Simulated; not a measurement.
# FeCO3 (C2/c): further runs on one cell, part 2 of 2

Aim: for FeCO3 (C2/c) in the cell below, make these runs: field gradients and densities at the nuclei; the cell as listed in the source, atoms relaxed.

DFT PBE+U (U_eff = 4 eV on Fe 3d), scalar-relativistic, plane waves, PAW.

## Step 3: The cell as listed in the source

File input.yaml:

```yaml
crystal:
  lattice:
    - [2.34435, 1.3535111036, 5.1243333333]
    - [-2.34435, 1.3535111036, 5.1243333333]
    - [0.0, -2.7070222071, 5.1243333333]
  atoms:
    - { symbol: Fe, position: [0.0, 0.0, 0.0], spin: 3.84 }
    - { symbol: Fe, position: [0.5, 0.5, 0.5], spin: -3.84 }
    - { symbol: C, position: [0.2500000961, 0.253326224, 0.2466737806] }
    - { symbol: C, position: [0.7499999039, 0.746673776, 0.7533262194] }
    - { symbol: O, position: [0.5256417197, 0.9819720237, 0.2445647568] }
    - { symbol: O, position: [0.2500000519, 0.5230031039, 0.9769969098] }
    - { symbol: O, position: [0.974358481, 0.2554352163, 0.5180278269] }
    - { symbol: O, position: [0.4743582803, 0.0180279763, 0.7554352432] }
    - { symbol: O, position: [0.7499999481, 0.4769968961, 0.0230030902] }
    - { symbol: O, position: [0.025641519, 0.7445647837, 0.4819721731] }
basis:
  ecutwfc: 420
  ecutrho_ratio: 4
kpoints:
  mp_grid: { grid: [4, 4, 4] }
hamiltonian:
  xc: pbe
  hubbard:
    sites:
      - { species: Fe, l: d, u_eff: 4.0, starting_ns: start.occupation_matrices }
    ns_hold: { iters: 6 }
  pseudopotentials: { kind: paw, frozen_core: stored }
scf:
  occupations: { method: gaussian, width: 0.05 }
  lower_state_search: "off"
output:
  forces: true
  stress: true
  eigenvalues: true
  populations: true
  efg:
    contact_densities: true
    quadrupole_moments_barn: { O: -0.02558, Fe: 0.16 }
magnetization:
  spin_polarized: true
relax:
  f_tol: 0.01
  max_steps: 40
```

The open shells start from the occupation matrices of the run at the neighbouring geometry (file start.occupation_matrices).

Launch:

```
dft run input.yaml --threads 4 --pin off --max-ram 10240MiB --backend cpu --events-out ev --progress --plain --runs-dir out
```

Output:

```text
Warning: crystal.symmetry: narrowed to the stabiliser of the occupation matrices — unitary ops 2 → 2, anti-unitary 2 → 0; lowered by the specified shells (site 0, l: d), (site 1, l: d); largest admitted image defect 4.4e-16, smallest excluded 1.5e-6 — at a rounding scale rather than a splitting's, so precision (not physics) most likely lowered the group: (i) a fixed point transcribed at too few decimals — re-emit the block at full precision (to 7 decimals or more, rounded to nearest) from a symmetrised source (a converged report's `n_mat` / `n_mat_spinor`) (of a frozen-density pass: in the run whose state it reads); (ii) an ideal-frame block (an integer orbital projector, an idealised texture) on a cell whose axes stand turned off the Cartesian frame, by the skew part of `crystal.lattice` components quoted to fewer than ~8 significant digits (a pasted vc-relax cell, a converted CIF) or by a rigid turn of the whole cell — no re-emission of the block helps: idealise the lattice (type its vectors, and each `position_ang` with them, on the ideal axes at full precision, or, with the positions in fractional coordinates, give it by lengths and angles where the standard orientation, in which the cell is then laid, is the block's frame; more digits alone cure only the first) (of a frozen-density pass: in the run whose state it reads); (iii) or the lowering is deliberate and this small, and then it is physics — the group the occupation matrices admit
Warning: output.stress: scf.convergence.dr2_threshold = 1e-7 eV (the SCF's general default) is looser than the 1e-9 eV advised for a printed stress (1e-10 eV for each atom of the cell: 10). What an SCF threshold leaves in a stress goes as its square root, and in the free energy as the threshold itself, and one threshold admits the most on a small cell: of the crystals measured, under no hybrid functional and no lock of the moments, on runs that ended without the residual-converged pass, on stresses that held no estimate of that error, the worst erred by over 100 MPa in a component at 1e-7 eV an atom and by under 5 at 1e-10. Every solve of this run answers to scf.convergence.dr2_threshold, and the tensor of one is reported: a single SCF on the reported geometry and on this run's grids (its basis.xc_grid and basis.ecutrho_ratio typed), with scf.convergence.dr2_threshold at 1e-9 eV or tighter, prints it and tightens no other solve. Else set scf.convergence.dr2_threshold to 1e-9 eV or tighter. The threshold is an SCF's pass mark: one that does not reach it within its budget of iterations ends unconverged, or closes short of it on a stop that the run arms, and scf.convergence.dr2_threshold's page says what that costs each kind of run
Warning: RAYON_NUM_THREADS=4 ignored (pool sized by the plan → 4); use --threads N
Fe: projections on atomic orbitals take those of the free atom [Ne] 3s2 3p6 3d6 4s2, of charge +0.00 (hamiltonian.pseudopotentials.projection_atoms); the dataset's partial waves leave at most 1.1e-6 of an orbital's norm unspanned inside its sphere
C: projections on atomic orbitals take those of the free atom [He] 2s2 2p2, of charge +0.00 (hamiltonian.pseudopotentials.projection_atoms); the dataset's partial waves leave at most 3.7e-9 of an orbital's norm unspanned inside its sphere
O: projections on atomic orbitals take those of the free atom [He] 2s2 2p4, of charge +0.00 (hamiltonian.pseudopotentials.projection_atoms); the dataset's partial waves leave at most 1.9e-8 of an orbital's norm unspanned inside its sphere
hamiltonian.hubbard.sites[].starting_ns: atoms 0, 1 take their starting occupation matrices from start.occupation_matrices, whose run converged (SHA-256 )
Engine: dft, x86_64-unknown-linux-gnu
Pseudopotentials: kind: paw
Pseudopotential: Fe, paw, valence charge 16, recommended cutoff 420 eV (normal), Fe.paw
Pseudopotential: C, paw, valence charge 4, recommended cutoff 420 eV (normal), C.paw
Pseudopotential: O, paw, valence charge 6, recommended cutoff 420 eV (normal), O.paw
Functional definition: PBE
  parameter kappa = 0.804
  parameter beta = 0.06672455060314922
  exchange = pbe_x(kappa = kappa, mu = beta*pi^2/3)
  correlation = pbe_c(beta = beta)
Crystal: 10 atoms, lattice volume = 97.560 Å³
Basis set: ecut = 420 eV, 1913 PW (Γ), exchange–correlation on 80×80×80 points (8 copies of the dense FFT grid, shifted against one another)
Bands: 52, of which v1, the nominal top of the filled ones, is band 38 counted from 1 (37 counted from 0)
Symmetry: 2 space group operations
Space group: P-1 (ITA 2), of the structure as read, at distance tolerance 4.6e-5 Å
Magnetic group: BNS 15.89 (UNI 96), of the structure as read, at distance tolerance 4.6e-5 Å
k-points: 36 of 64
Non-local potential: Fe, projectors of the file, l = 0: 3, l = 1: 2, l = 2: 3, l = 3: 1
Non-local potential: C, projectors of the file, l = 0: 2, l = 1: 2, l = 2: 1
Non-local potential: O, projectors of the file, l = 0: 2, l = 1: 2, l = 2: 1
PAW form: soft (Blöchl's): semilocal exchange-correlation on the pseudo side does not see the compensation charge
PAW one-centre angular grid: Fe, 590 points (default); XC on 64 Gauss nodes
PAW one-centre angular grid: C, 110 points (default); XC on 64 Gauss nodes
PAW one-centre angular grid: O, 110 points (default); XC on 64 Gauss nodes
Initial density: superposition of atomic densities (chi_scale 0.1, normalization cell, long waves kept (reshape's long-wave potential 0.02 eV rms))
Starting moments: Σ|m| = 7.68 μB on 2 of 10 sites
Starting magnetic order: altermagnet, d-wave, bulk spin-momentum locking; spin-degenerate plane through Γ normal to [0 1 -1] of the run's lattice
Initial wavefunctions: pseudopotential atomic-orbital guess
Functional: x = pbe(κ = 0.804, μ = 0.2195149727645171), c = pbe(β = 0.06672455060314922)
SCF iter   1: F=—  HF=-12872.063486 eV  |F-HF|=—  |Δ(HF+E_count)|=         —  Δρ=1.81e-1 (↑1.81e-1 ↓1.81e-1)  dr2=1.07e2  dr2_m=5.78e0  M=0.000 μB ∫|m|=4.554 μB  β_m=0.30  ethr=3.10e-3  ⟨swp⟩=6.1  Hψ=13899  notcnv=0  defer=75
preconditioner: auto → Kerker (q_TF=auto, 2.617 Å⁻¹)  [metal: Δε(μ)=0.006 eV  Ē_g=14.904 eV  σ=0.050 eV  W_gap=0.07  n_scr=28 (ndim 8)  ℏωp=29.1 eV  f_vac=0.000  D(μ)=8.79/eV (n_scr^D=96)]
spin=Collinear: Kerker preconditioning applied to the charge; magnetization (m = ρ↑ − ρ↓) channel mixes plain (no charge-response kernel on spin).
SCF iter   2: F=—  HF=-12863.839704 eV  |F-HF|=—  |Δ(HF+E_count)|=    8.22e0  Δρ=6.99e-2 (↑6.99e-2 ↓6.99e-2)  dr2=7.12e0  dr2_m=1.57e0  M=0.000 μB ∫|m|=7.666 μB  β_m=1.00  ethr=3.10e-3  ⟨swp⟩=4.0  Hψ=9296  notcnv=0  defer=456
preconditioner: auto → Resta (q_TF=auto, 2.617 Å⁻¹)  ε∞=4.6  [insulator: Δε(μ)=3.407 eV  Ē_g=15.445 eV  σ=0.050 eV  W_gap=1.00  n_scr=28 (ndim 8)  ℏωp=29.1 eV  f_vac=0.000  D(μ)=0.00/eV (n_scr^D=0)  ε∞_Penn≈4.6]
spin=Collinear: Resta preconditioning applied to the charge; magnetization (m = ρ↑ − ρ↓) channel mixes plain (no charge-response kernel on spin).
SCF iter   3: F=—  HF=-12862.498527 eV  |F-HF|=—  |Δ(HF+E_count)|=    1.34e0  Δρ=3.42e-2 (↑3.42e-2 ↓3.42e-2)  dr2=2.48e0  dr2_m=7.04e-3  M=0.000 μB ∫|m|=7.686 μB  β_m=1.00  ethr=3.10e-3  ⟨swp⟩=2.1  Hψ=7160  notcnv=0  defer=552
SCF iter   4: F=—  HF=-12862.582155 eV  |F-HF|=—  |Δ(HF+E_count)|=   8.36e-2  Δρ=1.49e-2 (↑1.49e-2 ↓1.49e-2)  dr2=5.28e-1  dr2_m=3.21e-3  M=0.000 μB ∫|m|=7.670 μB  β_m=0.30  ethr=3.10e-3  ⟨swp⟩=2.4  Hψ=5842  notcnv=0  defer=552
Mixer restart at iter 4: flushing history
spin-set hold released at iteration 4 (site moments contracting): the magnetisation degrees of freedom join the quasi-Newton model from the next iteration; the mixer history was flushed
SCF iter   5: F=—  HF=-12862.761970 eV  |F-HF|=—  |Δ(HF+E_count)|=   1.80e-1  Δρ=9.62e-3 (↑9.62e-3 ↓9.62e-3)  dr2=2.14e-1  dr2_m=2.10e-3  M=0.000 μB ∫|m|=7.700 μB  β_m=0.58  ethr=6.94e-4  ⟨swp⟩=2.1  Hψ=4840  notcnv=0  defer=528
SCF iter   6: F=—  HF=-12863.014935 eV  |F-HF|=—  |Δ(HF+E_count)|=   2.53e-1  Δρ=3.20e-3 (↑3.20e-3 ↓3.20e-3)  dr2=2.99e-2  dr2_m=3.65e-4  M=0.000 μB ∫|m|=7.721 μB  β_m=0.61  ethr=2.82e-4  ⟨swp⟩=2.6  Hψ=6602  notcnv=0  defer=528
SCF iter   7: F=—  HF=-12863.026199 eV  |F-HF|=—  |Δ(HF+E_count)|=   1.13e-2  Δρ=1.06e-3 (↑1.06e-3 ↓1.06e-3)  dr2=3.22e-3  dr2_m=1.87e-5  M=0.000 μB ∫|m|=7.731 μB  β_m=0.61  ethr=3.93e-5  ⟨swp⟩=2.1  Hψ=6826  notcnv=0  defer=528
Mixer restart at iter 7: flushing history
SCF iter   8: F=—  HF=-12863.028696 eV  |F-HF|=—  |Δ(HF+E_count)|=         —  Δρ=3.53e-4 (↑3.53e-4 ↓3.53e-4)  dr2=4.91e-4  dr2_m=6.86e-6  M=0.000 μB ∫|m|=7.729 μB  β_m=0.61  ethr=4.24e-6  ⟨swp⟩=2.4  Hψ=6640  notcnv=0  defer=528
SCF iter   9: F=—  HF=-12863.028960 eV  |F-HF|=—  |Δ(HF+E_count)|=   2.64e-4  Δρ=1.97e-4 (↑1.97e-4 ↓1.97e-4)  dr2=1.53e-4  dr2_m=3.97e-6  M=0.000 μB ∫|m|=7.729 μB  β_m=0.81  ethr=6.46e-7  ⟨swp⟩=2.0  Hψ=4434  notcnv=0  defer=528
SCF iter  10: F=—  HF=-12863.029144 eV  |F-HF|=—  |Δ(HF+E_count)|=   1.85e-4  Δρ=1.64e-4 (↑1.64e-4 ↓1.64e-4)  dr2=7.18e-5  dr2_m=3.47e-6  M=0.000 μB ∫|m|=7.729 μB  β_m=0.76  ethr=2.01e-7  ⟨swp⟩=2.0  Hψ=5952  notcnv=0  defer=528
SCF iter  11: F=—  HF=-12863.029172 eV  |F-HF|=—  |Δ(HF+E_count)|=   2.79e-5  Δρ=6.95e-5 (↑6.95e-5 ↓6.95e-5)  dr2=4.95e-6  dr2_m=1.50e-6  M=0.000 μB ∫|m|=7.729 μB  β_m=0.88  ethr=9.45e-8  ⟨swp⟩=2.0  Hψ=5808  notcnv=0  defer=528
SCF iter  12: F=—  HF=-12863.029185 eV  |F-HF|=—  |Δ(HF+E_count)|=   1.25e-5  Δρ=5.47e-5 (↑5.47e-5 ↓5.47e-5)  dr2=4.04e-6  dr2_m=8.18e-7  M=0.000 μB ∫|m|=7.729 μB  β_m=0.94  ethr=3.29e-9  ⟨swp⟩=14.7  Hψ=19651  notcnv=0
SCF iter  13: F=-12863.029196 eV  HF=-12863.029195 eV  |F-HF|=1.15e-6  |Δ(HF+E_count)|=   9.93e-6  Δρ=3.42e-5 (↑3.42e-5 ↓3.42e-5)  dr2=1.20e-6  dr2_m=3.29e-7  M=0.000 μB ∫|m|=7.729 μB  ethr=3.29e-9  ⟨swp⟩=4.9  Hψ=15584  notcnv=0
SCF 1 converged in 13 iterations: F = -12863.029196 eV  dr2 = 1.20e-6
relax step   1: F+E_penalty+E_count = -12863.02919590 eV  Δ(F+E_penalty+E_count) = +0.000e0 eV  max|allowed force component| = 1.418e0 eV/Å  Δτ_max = 0.0000 Å  (13 SCF iters, dr2 threshold 2.50e-6 eV, accepted)
[... from here on, the SCF cycles and remarks between the steps are left out ...]
relax step   2: F+E_penalty+E_count = -12863.07727412 eV  Δ(F+E_penalty+E_count) = -4.808e-2 eV  max|allowed force component| = 5.081e-1 eV/Å  Δτ_max = 0.0127 Å  (7 SCF iters, dr2 threshold 1.00e-4 eV, accepted)
relax step   3: F+E_penalty+E_count = -12863.08524459 eV  Δ(F+E_penalty+E_count) = -7.970e-3 eV  max|allowed force component| = 9.198e-2 eV/Å  Δτ_max = 0.0087 Å  (17 SCF iters, dr2 threshold 1.61e-5 eV, accepted)
relax step   4: F+E_penalty+E_count = -12863.08705662 eV  Δ(F+E_penalty+E_count) = -1.812e-3 eV  max|allowed force component| = 6.704e-2 eV/Å  Δτ_max = 0.0035 Å  (31 SCF iters, dr2 threshold 5.29e-7 eV, accepted)
relax step   5: F+E_penalty+E_count = -12863.04957916 eV  Δ(F+E_penalty+E_count) = +3.748e-2 eV  max|allowed force component| = 6.575e-1 eV/Å  Δτ_max = 0.0504 Å  (52 SCF iters, dr2 threshold 2.81e-7 eV, rejected (line search))
relax step   6: F+E_penalty+E_count = -12863.08707174 eV  Δ(F+E_penalty+E_count) = -1.513e-5 eV  max|allowed force component| = 6.336e-2 eV/Å  Δτ_max = 0.0118 Å  (35 SCF iters, accepted)
relax step   7: F+E_penalty+E_count = -12863.08755448 eV  Δ(F+E_penalty+E_count) = -4.827e-4 eV  max|allowed force component| = 3.741e-2 eV/Å  Δτ_max = 0.0059 Å  (11 SCF iters, dr2 threshold 2.13e-6 eV, accepted)
relax step   8: F+E_penalty+E_count = -12863.08761657 eV  Δ(F+E_penalty+E_count) = -6.210e-5 eV  max|allowed force component| = 7.419e-3 eV/Å  Δτ_max = 0.0010 Å  (14 SCF iters, dr2 threshold 4.88e-7 eV, accepted)
relax step   9: F+E_penalty+E_count = -12863.08763887 eV  Δ(F+E_penalty+E_count) = -2.230e-5 eV  max|allowed force component| = 8.022e-3 eV/Å  Δτ_max = 0.0000 Å  (16 SCF iters, accepted)
relax step  10: F+E_penalty+E_count = -12863.08764680 eV  Δ(F+E_penalty+E_count) = -7.930e-6 eV  max|allowed force component| = 1.967e-3 eV/Å  Δτ_max = 0.0006 Å  (9 SCF iters, accepted)
SCF converged after 9 iterations
Magnetization: 0.0000 μB (38.0000 up, 38.0000 down)
Absolute magnetization: 7.7282 μB (∫|ρ↑−ρ↓|, with the PAW one-centre terms)
Spin contamination: 3.9943 ħ² per cell (⟨S²⟩ above its minimum at these occupations)
Per-site moments (μB) at R_I (Å): [(3.4682096208315456, 0.8807185618969132), (-3.468205182349336, 0.8807162106971911), (-7.848067903870319e-8, 0.5315991029645294), (-7.848067907542445e-8, 0.5315991029645293), (0.0006508518800570246, 0.5315992735825961), (-2.1176921125837837e-7, 0.5334751384505653), (-0.0006511533986233798, 0.5315991029645294), (0.0006508518800570937, 0.5315992735825963), (-2.1176921121972264e-7, 0.5334751384505652), (-0.0006511533986233928, 0.5315991029645293)]
Free energy (F): -12863.087647 eV
Harris-Foulkes:  -12863.087647 eV  (|F-HF|=6.02e-8)
Internal energy: -12863.087647 eV  (E = F + TS)
E sigma→0 (E₀):  -12863.087647 eV
Fermi energy:    9.429287 eV
--- Per-component energies (eV) ---
  E_band       = -838.832863
  E_kinetic    = 1912.895857
  E_local      = -7998.828972  (includes V_loc(G=0)·N_el)
  E_nonlocal   = 811.654572
  E_hartree    = 3137.580145
  E_xc         = -761.842828
  E_vxc        = -970.454347  (∫ρ·V_xc dr)
  E_hubbard    = 1.023598  (on-site DFT+U / exact-exchange correction)
  E_vhub       = -22.816728  (the Hubbard potential's part of the band-sum identity)
  E_paw        = -3895.226458  (= ΣΔE_a)
  E_vpaw       = -846.459665  (= ΣTr[D̂ρ^β])
  E_aug_tail   = 0.016531  (compensation charges beyond the density's cutoff)
  E_ewald      = -6070.360092
  E_smearing   = -0.000000  (= −TS)
  E_closure    = -0.000000  (closes the sum)
  Σ components = -12863.087647   (vs F -12863.087647, Δ=0.00e0)
--- Specified on-site occupations, and those of the state reported ---
  electrons in the specified blocks: 12.4092 specified, 12.4320 found
  site 1 (l=d) ↑: largest change of an orbital's occupation 0.2051; electrons 1.2229 specified, 1.2378 found; spectral distance 0.0115
  site 0 (l=d) ↓: largest change of an orbital's occupation 0.2051; electrons 1.2229 specified, 1.2378 found; spectral distance 0.0115
  site 1 (l=d) ↓: largest change of an orbital's occupation 0.0018; electrons 4.9817 specified, 4.9781 found; spectral distance 0.0019
  site 0 (l=d) ↑: largest change of an orbital's occupation 0.0018; electrons 4.9817 specified, 4.9781 found; spectral distance 0.0019
--- Forces (eV/Å), atoms counted from 1 ---
  atom   1  Fe     0.00000000     0.00000000     0.00000000
  atom   2  Fe     0.00000000     0.00000000     0.00000000
  atom   3  C     -0.00039820     0.00069079     0.00006458
  atom   4  C      0.00039820    -0.00069079    -0.00006458
  atom   5  O      0.00112170     0.00165111     0.00035956
  atom   6  O      0.00087529    -0.00154259     0.00001134
  atom   7  O     -0.00196660    -0.00015898    -0.00033697
  atom   8  O     -0.00112170    -0.00165111    -0.00035956
  atom   9  O     -0.00087529     0.00154259    -0.00001134
  atom  10  O      0.00196660     0.00015898     0.00033697
  max |Σ_I F_I| component: 5.42e-20 eV/Å
--- Stress (GPa, compression-positive) ---
        5.704107      -0.745812       0.108846
       -0.745813       6.565284       0.062823
        0.108813       0.062800       4.878782
  P = ⅓ Tr σ = 5.7161 GPa (57.161 kbar)
--- PAW observables at the nuclei: V_zz in 10²¹ V/m², potentials from the cell's mean, atoms counted from 1 ---
  atom   1  Fe V_zz =   +18.994341   η = 0.0355   by run symmetry: allowed   C_q = +73.4850 MHz
            electrostatic potential = -3202.771685 V   contact ρ = 100553.845473 e/Å³   contact ρ_s (e/Å³): all electrons -3.978864, valence +4.795444
  atom   2  Fe V_zz =   +18.994361   η = 0.0355   by run symmetry: allowed   C_q = +73.4851 MHz
            electrostatic potential = -3202.771723 V   contact ρ = 100553.845557 e/Å³   contact ρ_s (e/Å³): all electrons +3.978879, valence -4.795428
  atom   3  C  V_zz =    +2.445613   η = 0.0080   by run symmetry: allowed
            electrostatic potential = -410.957344 V   contact ρ = 867.191740 e/Å³   contact ρ_s (e/Å³): all electrons -0.000000, valence -0.000000
  atom   4  C  V_zz =    +2.445613   η = 0.0080   by run symmetry: allowed
            electrostatic potential = -410.957344 V   contact ρ = 867.191740 e/Å³   contact ρ_s (e/Å³): all electrons -0.000000, valence -0.000000
  atom   5  O  V_zz =   +12.130115   η = 0.9791   by run symmetry: allowed   C_q = -7.5027 MHz
            electrostatic potential = -622.041962 V   contact ρ = 2156.103149 e/Å³   contact ρ_s (e/Å³): all electrons +0.006378, valence +0.007584
  atom   6  O  V_zz =   +12.003240   η = 0.9203   by run symmetry: allowed   C_q = -7.4243 MHz
            electrostatic potential = -622.013926 V   contact ρ = 2156.153293 e/Å³   contact ρ_s (e/Å³): all electrons -0.000006, valence -0.000006
  atom   7  O  V_zz =   +12.130111   η = 0.9791   by run symmetry: allowed   C_q = -7.5027 MHz
            electrostatic potential = -622.041964 V   contact ρ = 2156.103149 e/Å³   contact ρ_s (e/Å³): all electrons -0.006388, valence -0.007595
  atom   8  O  V_zz =   +12.130115   η = 0.9791   by run symmetry: allowed   C_q = -7.5027 MHz
            electrostatic potential = -622.041962 V   contact ρ = 2156.103149 e/Å³   contact ρ_s (e/Å³): all electrons +0.006378, valence +0.007584
  atom   9  O  V_zz =   +12.003240   η = 0.9203   by run symmetry: allowed   C_q = -7.4243 MHz
            electrostatic potential = -622.013926 V   contact ρ = 2156.153293 e/Å³   contact ρ_s (e/Å³): all electrons -0.000006, valence -0.000006
  atom  10  O  V_zz =   +12.130111   η = 0.9791   by run symmetry: allowed   C_q = -7.5027 MHz
            electrostatic potential = -622.041964 V   contact ρ = 2156.103149 e/Å³   contact ρ_s (e/Å³): all electrons -0.006388, valence -0.007595
--- Band table (eV; the first three rows and the last of 72) ---
  k-point 0 ↑: bands = ["-80.4546", "-76.1657", "-47.6145", "-45.9564", "-45.9289", "-42.6962", "-42.1336", "-42.1153", "-15.2344", "-14.7627", "-11.8705", "-11.8421", "-11.6736", "-11.6495", "-1.7723", "-1.5213", "-0.2957", "0.0157", "0.1239", "0.3155", "0.3233", "2.1611", "2.7384", "2.9449", "3.4796", "3.8032", "4.6605", "4.7359", "4.8433", "5.0447", "5.2189", "5.5783", "5.7691", "6.1407", "6.1741", "6.6611", "6.8747", "7.6365", "11.3971", "11.6295", "12.1288", "12.2714", "12.4032", "12.8166", "13.2585", "17.0145", "18.5758", "18.8358", "19.0358", "19.2383", "19.6377", "19.7770"]
[... 3 lines left out ...]
Occupation matrices written to <dir>
--- Relaxed structure (10 steps of the walk, 9 accepted, 0 SCFs on fresh bases) ---
  F+E_penalty+E_count = -12863.08764680 eV   max|allowed force component| = 1.967e-3 eV/Å
  atoms:
    - { symbol: Fe, position: [8.272166983600381e-21, -5.602069019797205e-21, -2.670097963803177e-21] }
    - { symbol: Fe, position: [0.5, 0.5, 0.49999999999999994] }
    - { symbol: C, position: [0.24999971622658515, 0.2519760799243477, 0.24802309290704772] }
    - { symbol: C, position: [0.7500002837734149, 0.7480239200756522, 0.7519769070929521] }
    - { symbol: O, position: [0.5255533567500505, 0.9778185450479636, 0.24691548898318005] }
    - { symbol: O, position: [0.25000006726011803, 0.5278037611023407, 0.9721954909941783] }
    - { symbol: O, position: [0.9744463500508056, 0.25308429080730943, 0.5221807263104791] }
    - { symbol: O, position: [0.4744466432499495, 0.02218145495203655, 0.7530845110168198] }
    - { symbol: O, position: [0.7499999327398821, 0.4721962388976596, 0.027804509005821654] }
    - { symbol: O, position: [0.025553649949194623, 0.7469157091926907, 0.47781927368952104] }
--- Löwdin populations: 10 sites ---
  site symbol       q [e]    m [muB]
     0     Fe     14.6709     3.7286
     1     Fe     14.6709    -3.7286
     2      C      3.2835    -0.0000
     3      C      3.2835    -0.0000
     4      O      6.5899     0.0031
     5      O      6.5940    -0.0000
     6      O      6.5899    -0.0031
     7      O      6.5899     0.0031
     8      O      6.5940    -0.0000
     9      O      6.5899    -0.0031
  spilling = 0.007155 (of n_electrons = 76.000000)
```

Wall time 2.8 min (4 threads of Intel Xeon Platinum 8259CL at 2.50GHz (Skylake/Cascade Lake), shared host); peak memory 0.84 GiB.

How the relaxation went:

```tsv
step	energy from step 1 (meV/atom)	largest force component (eV/Å)
1	0.0	1.418
2	-4.8	0.508
3	-5.6	0.092
4	-5.8	0.067
5	-2.0	0.657
6	-5.8	0.063
7	-5.8	0.037
8	-5.8	0.007
9	-5.8	0.008
10	-5.8	0.002
```

Step 1 is the start. Step 5 was tried and not accepted.

Result: volume 9.756 Å³/atom, pressure 5.72 GPa, mesh gap 3.33 eV, moments in the atoms' spheres Fe 3.47, -3.47 μB.

```tsv
site	Vzz (10²¹ V/m²)	η	isotope	CQ (MHz)
Fe1	18.994	0.04	57Fe	73.48
Fe2	18.994	0.04	57Fe	73.49
C3	2.446	0.01	-	-
C4	2.446	0.01	-	-
O5	12.130	0.98	17O	-7.50
O6	12.003	0.92	17O	-7.42
O7	12.130	0.98	17O	-7.50
O8	12.130	0.98	17O	-7.50
O9	12.003	0.92	17O	-7.42
O10	12.130	0.98	17O	-7.50
```

## Step 4: Results

The summary covers parts 1 to 2.

```
                            quantity                     value
              largest field gradient  18.21 × 10²¹ V/m² at Fe2
largest field gradient (listed cell)  18.99 × 10²¹ V/m² at Fe2
         pressure at the listed cell                   5.7 GPa
```

What this shows: At the listed cell this level shows 5.7 GPa: it wants a larger volume, 10.23 against 9.76 Å³/atom. With a Hubbard U or exact exchange the result depends on the state in which the open shell ends, and a lower one can't be excluded.
